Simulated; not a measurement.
# TaC (quartet): B2PLYP, RPA-PBE over vertical spin and charge gaps, def2-SVP

Aim: run TaC (quartet) with these functionals over vertical spin and charge gaps, and hold them against the top wave-function level at the same points.

Computed with an electronic-structure code, Gaussian basis. Level: def2-SVP, all electrons in the functionals, frozen cores in the correlation of double hybrids and RPA.

To be run: B2PLYP, RPA-PBE, at charge 0, quartet; charge 0, doublet; charge 0, sextet; charge 1, triplet; charge 1, quintet.

23 further runs of the same task are left out: 11 for a known fault of the program, 5 that didn't finish, 7 set aside as unsound or not needed. Runs told in other sessions of the task aren't counted.

### 1 The system

The geometry is a PBE0/def2-TZVP stationary point (not a proven minimum). No spin-orbit coupling is included. Elements past krypton take def2 core potentials.

2 atoms, charge 0, spin multiplicity 4.

Atoms are counted from 1 here; the program's logs count them from 0.

Bond lengths: Ta1–C2 1.764 Å.

Coordinates:

```
Ta    0.0000    0.0000    0.0000
C     0.0000    0.0000    1.7642
```

No dispersion term is added.

The geometry shown and the zero of energy belong to the point charge 0, quartet. The yardstick, UCCSD(T), and other wave-function levels (R restricted, U unrestricted, valence and pair active spaces) come from earlier runs.

### 2 B2PLYP, charge 0, quartet

File in.yaml:

```yaml
crystal:
  periodic: [false, false, false]
  atoms:
    - {symbol: Ta, position_ang: [0.000000, 0.000000, 0.000000]}
    - {symbol: C, position_ang: [0.000000, 0.000000, 1.764200]}
basis:
  gaussian: {orbitals: def2-SVP}
magnetization: {spin_polarized: true, initial_magnetization: 3}
hamiltonian: {xc: {name: B2PLYP}}
correlation: {electrons: outside_noble_gas}
```

On the command line:

```sh
$ dft run in.yaml --threads 1 --pin off --events-out ev --progress --plain --max-ram 2393MiB
```

The log of the run:

```text
Functional definition: B2PLYP
  name "B2PLYP"
  cite "Grimme, J. Chem. Phys. 124, 034108 (2006) doi:10.1063/1.2148954"
  cite "Becke, Phys. Rev. A 38, 3098 (1988) doi:10.1103/PhysRevA.38.3098"
  cite "Lee, Yang & Parr, Phys. Rev. B 37, 785 (1988) doi:10.1103/PhysRevB.37.785"
  parameter a = 0.53
  parameter c = 0.27
  exchange = (1 - a)*b88_x + a*exact_x
  correlation = (1 - c)*lyp_c + c*(mp2_os + mp2_ss)
461 factors; integrals over basis functions are off by at most 1.1e-3 eV
mean field evaluation 1: about -2565.0217 eV, gradient 3.6e1 eV
mean field evaluation 2: about -2565.1696 eV, gradient 3.5e1 eV
mean field evaluation 4: about -2571.4693 eV, gradient 5.5e0 eV
mean field evaluation 8: about -2571.7059 eV, gradient 6.0e-1 eV
mean field evaluation 16: about -2571.7306 eV, gradient 2.0e-2 eV
mean field evaluation 32: about -2571.7144 eV, gradient 1.2e0 eV
mean field evaluation 64: about -2568.7102 eV, gradient 1.9e1 eV
mean field evaluation 96: about -2566.8213 eV, gradient 2.2e0 eV
mean field evaluation 128: about -2571.1029 eV, gradient 9.6e-1 eV
mean field -2571.73059837 eV, -94.5093563085 hartree, gradient 6.2e-6 eV, S^2 3.784369; 8 other end points of the search recorded, 0 dependent functions left out
5 core orbitals not correlated: weight in the atoms' cores, before any rotation towards them, 0.993 or more for the frozen orbitals, at most 0.004 for the correlated occupied ones
reference -2571.73071050 eV, -94.5093604293 hartree; 6, 3 occupied and 35, 38 virtual orbitals, 461 factors
second order -8.35038528 eV of doubles, -0.00000000 eV of singles
Total energy: -2573.98531453 eV, -94.5922155990 hartree
```

Wall time 11 s (1 thread of Arm Neoverse V1, shared host).

From the report: ⟨S²⟩ of the determinant 3.784 (pure quartet: 3.75).

### 3 B2PLYP, charge 0, doublet

Changes to in.yaml since step 2:

```diff
@@ -7,3 +7,3 @@
   gaussian: {orbitals: def2-SVP}
-magnetization: {spin_polarized: true, initial_magnetization: 3}
+magnetization: {spin_polarized: true, initial_magnetization: 1}
 hamiltonian: {xc: {name: B2PLYP}}
```

The command is unchanged.

The log of the run:

```text
Functional definition: B2PLYP
  name "B2PLYP"
  cite "Grimme, J. Chem. Phys. 124, 034108 (2006) doi:10.1063/1.2148954"
  cite "Becke, Phys. Rev. A 38, 3098 (1988) doi:10.1103/PhysRevA.38.3098"
  cite "Lee, Yang & Parr, Phys. Rev. B 37, 785 (1988) doi:10.1103/PhysRevB.37.785"
  parameter a = 0.53
  parameter c = 0.27
  exchange = (1 - a)*b88_x + a*exact_x
  correlation = (1 - c)*lyp_c + c*(mp2_os + mp2_ss)
461 factors; integrals over basis functions are off by at most 1.1e-3 eV
mean field evaluation 1: about -2553.3108 eV, gradient 5.9e1 eV
mean field evaluation 2: about -2553.4713 eV, gradient 5.9e1 eV
mean field evaluation 4: about -2569.7702 eV, gradient 1.6e1 eV
mean field evaluation 8: about -2571.3054 eV, gradient 3.0e-1 eV
mean field evaluation 16: about -2571.3450 eV, gradient 7.6e-2 eV
mean field evaluation 32: about -2571.7527 eV, gradient 5.1e-2 eV
mean field evaluation 64: about -2535.1848 eV, gradient 8.2e1 eV
mean field evaluation 96: about -2571.6544 eV, gradient 6.6e-4 eV
mean field evaluation 128: about -2571.6540 eV, gradient 7.0e-2 eV
mean field evaluation 160: about -2571.6300 eV, gradient 4.1e-1 eV
mean field evaluation 192: about -2533.1177 eV, gradient 6.5e2 eV
mean field evaluation 224: about -2571.3390 eV, gradient 1.4e-1 eV
mean field evaluation 256: about -2571.8476 eV, gradient 9.4e-2 eV
mean field evaluation 288: about -2571.7019 eV, gradient 1.4e0 eV
mean field evaluation 320: about -2551.4664 eV, gradient 2.9e1 eV
mean field evaluation 352: about -2557.9613 eV, gradient 6.8e0 eV
mean field -2571.84873733 eV, -94.5136978351 hartree, gradient 2.2e-6 eV, S^2 1.330436; 15 other end points of the search recorded, 0 dependent functions left out
5 core orbitals not correlated: weight in the atoms' cores, before any rotation towards them, 0.993 or more for the frozen orbitals, at most 0.004 for the correlated occupied ones
reference -2571.84884814 eV, -94.5137019073 hartree; 5, 4 occupied and 36, 37 virtual orbitals, 461 factors
second order -8.93489085 eV of doubles, -0.00000000 eV of singles
Total energy: -2574.26126867 eV, -94.6023567265 hartree
```

Run time: 24 s. Hardware: 1 thread of Arm Neoverse V1, shared host.

From the report: ⟨S²⟩ of the determinant 1.330 (pure doublet: 0.75). The determinant of B2PLYP (⟨S²⟩ 1.33) is far from a pure spin state, so its energy mixes those of several spin states; that is harmless only where they are near-degenerate.

From charge 0, quartet: -26.6 kJ/mol.

### 4 B2PLYP, charge 0, sextet

Changes to in.yaml since step 3:

```diff
@@ -7,3 +7,3 @@
   gaussian: {orbitals: def2-SVP}
-magnetization: {spin_polarized: true, initial_magnetization: 1}
+magnetization: {spin_polarized: true, initial_magnetization: 5}
 hamiltonian: {xc: {name: B2PLYP}}
```

Same command.

The log of the run:

```text
Functional definition: B2PLYP
  name "B2PLYP"
  cite "Grimme, J. Chem. Phys. 124, 034108 (2006) doi:10.1063/1.2148954"
  cite "Becke, Phys. Rev. A 38, 3098 (1988) doi:10.1103/PhysRevA.38.3098"
  cite "Lee, Yang & Parr, Phys. Rev. B 37, 785 (1988) doi:10.1103/PhysRevB.37.785"
  parameter a = 0.53
  parameter c = 0.27
  exchange = (1 - a)*b88_x + a*exact_x
  correlation = (1 - c)*lyp_c + c*(mp2_os + mp2_ss)
461 factors; integrals over basis functions are off by at most 1.1e-3 eV
mean field evaluation 1: about -2568.5612 eV, gradient 1.9e1 eV
mean field evaluation 2: about -2568.7077 eV, gradient 1.8e1 eV
mean field evaluation 4: about -2570.3532 eV, gradient 4.9e0 eV
mean field evaluation 8: about -2570.5151 eV, gradient 4.0e-1 eV
mean field evaluation 16: about -2570.5259 eV, gradient 2.8e-3 eV
mean field evaluation 32: about -2570.5052 eV, gradient 1.4e0 eV
mean field evaluation 64: about -2570.5259 eV, gradient 5.1e-6 eV
mean field -2570.52591460 eV, -94.4650849963 hartree, gradient 5.1e-6 eV, S^2 8.758139; 6 other end points of the search recorded, 0 dependent functions left out
5 core orbitals not correlated: weight in the atoms' cores, before any rotation towards them, 0.991 or more for the frozen orbitals, at most 0.006 for the correlated occupied ones
reference -2570.52602737 eV, -94.4650891407 hartree; 7, 2 occupied and 34, 39 virtual orbitals, 461 factors
second order -6.10567511 eV of doubles, -0.00000000 eV of singles
Total energy: -2572.17455965 eV, -94.5256715846 hartree
```

Run time: 6.5 s. Hardware: 1 thread of Arm Neoverse V1, shared host.

From the report: ⟨S²⟩ of the determinant 8.758 (pure sextet: 8.75).

From charge 0, quartet: +174.7 kJ/mol.

### 5 B2PLYP, charge 1, triplet

Changes to in.yaml since step 4:

```diff
@@ -7,3 +7,4 @@
   gaussian: {orbitals: def2-SVP}
-magnetization: {spin_polarized: true, initial_magnetization: 5}
+total_charge: 1
+magnetization: {spin_polarized: true, initial_magnetization: 2}
 hamiltonian: {xc: {name: B2PLYP}}
```

Same command.

The log of the run:

```text
Functional definition: B2PLYP
  name "B2PLYP"
  cite "Grimme, J. Chem. Phys. 124, 034108 (2006) doi:10.1063/1.2148954"
  cite "Becke, Phys. Rev. A 38, 3098 (1988) doi:10.1103/PhysRevA.38.3098"
  cite "Lee, Yang & Parr, Phys. Rev. B 37, 785 (1988) doi:10.1103/PhysRevB.37.785"
  parameter a = 0.53
  parameter c = 0.27
  exchange = (1 - a)*b88_x + a*exact_x
  correlation = (1 - c)*lyp_c + c*(mp2_os + mp2_ss)
461 factors; integrals over basis functions are off by at most 1.1e-3 eV
mean field evaluation 1: about -2546.5113 eV, gradient 5.8e1 eV
mean field evaluation 2: about -2546.7327 eV, gradient 5.7e1 eV
mean field evaluation 4: about -2563.3410 eV, gradient 1.2e1 eV
mean field evaluation 8: about -2564.3613 eV, gradient 8.3e-1 eV
mean field evaluation 16: about -2564.3689 eV, gradient 1.3e-2 eV
mean field evaluation 32: about -2564.3689 eV, gradient 2.9e-5 eV
mean field evaluation 64: about -2564.1130 eV, gradient 1.7e0 eV
mean field evaluation 96: about -2531.3322 eV, gradient 3.1e1 eV
mean field -2564.36889537 eV, -94.2388187133 hartree, gradient 2.7e-6 eV, S^2 2.022297; 6 other end points of the search recorded, 0 dependent functions left out
5 core orbitals not correlated: weight in the atoms' cores, before any rotation towards them, 0.994 or more for the frozen orbitals, at most 0.004 for the correlated occupied ones
reference -2564.36900945 eV, -94.2388229055 hartree; 5, 3 occupied and 36, 38 virtual orbitals, 461 factors
second order -8.21215730 eV of doubles, -0.00000000 eV of singles
Total energy: -2566.58629192 eV, -94.3203065334 hartree
```

It took 8 s on 1 thread of Arm Neoverse V1, shared host.

From the report: ⟨S²⟩ of the determinant 2.022 (pure triplet: 2.00).

From charge 0, quartet: +713.9 kJ/mol.

### 6 B2PLYP, charge 1, quintet

Changes to in.yaml since step 5:

```diff
@@ -8,3 +8,3 @@
 total_charge: 1
-magnetization: {spin_polarized: true, initial_magnetization: 2}
+magnetization: {spin_polarized: true, initial_magnetization: 4}
 hamiltonian: {xc: {name: B2PLYP}}
```

Same command.

The log of the run:

```text
Functional definition: B2PLYP
  name "B2PLYP"
  cite "Grimme, J. Chem. Phys. 124, 034108 (2006) doi:10.1063/1.2148954"
  cite "Becke, Phys. Rev. A 38, 3098 (1988) doi:10.1103/PhysRevA.38.3098"
  cite "Lee, Yang & Parr, Phys. Rev. B 37, 785 (1988) doi:10.1103/PhysRevB.37.785"
  parameter a = 0.53
  parameter c = 0.27
  exchange = (1 - a)*b88_x + a*exact_x
  correlation = (1 - c)*lyp_c + c*(mp2_os + mp2_ss)
461 factors; integrals over basis functions are off by at most 1.1e-3 eV
mean field evaluation 1: about -2557.0893 eV, gradient 3.6e1 eV
mean field evaluation 2: about -2557.2954 eV, gradient 3.5e1 eV
mean field evaluation 4: about -2563.7390 eV, gradient 5.1e0 eV
mean field evaluation 8: about -2563.9306 eV, gradient 3.8e-1 eV
mean field evaluation 16: about -2563.9347 eV, gradient 3.8e-3 eV
mean field evaluation 32: about -2563.9813 eV, gradient 4.9e-4 eV
mean field evaluation 64: about -2563.8446 eV, gradient 2.4e0 eV
mean field evaluation 96: about -2553.0225 eV, gradient 1.8e1 eV
mean field -2563.98133210 eV, -94.2245760256 hartree, gradient 2.7e-6 eV, S^2 6.006054; 9 other end points of the search recorded, 0 dependent functions left out
5 core orbitals not correlated: weight in the atoms' cores, before any rotation towards them, 0.992 or more for the frozen orbitals, at most 0.005 for the correlated occupied ones
reference -2563.98144672 eV, -94.2245802381 hartree; 6, 2 occupied and 35, 39 virtual orbitals, 461 factors
second order -5.89170788 eV of doubles, -0.00000000 eV of singles
Total energy: -2565.57220785 eV, -94.2830396313 hartree
```

It took 12 s on 1 thread of Arm Neoverse V1, shared host.

From the report: ⟨S²⟩ of the determinant 6.006 (pure quintet: 6.00).

From charge 0, quartet: +811.7 kJ/mol.

[end of part 1 of 2]
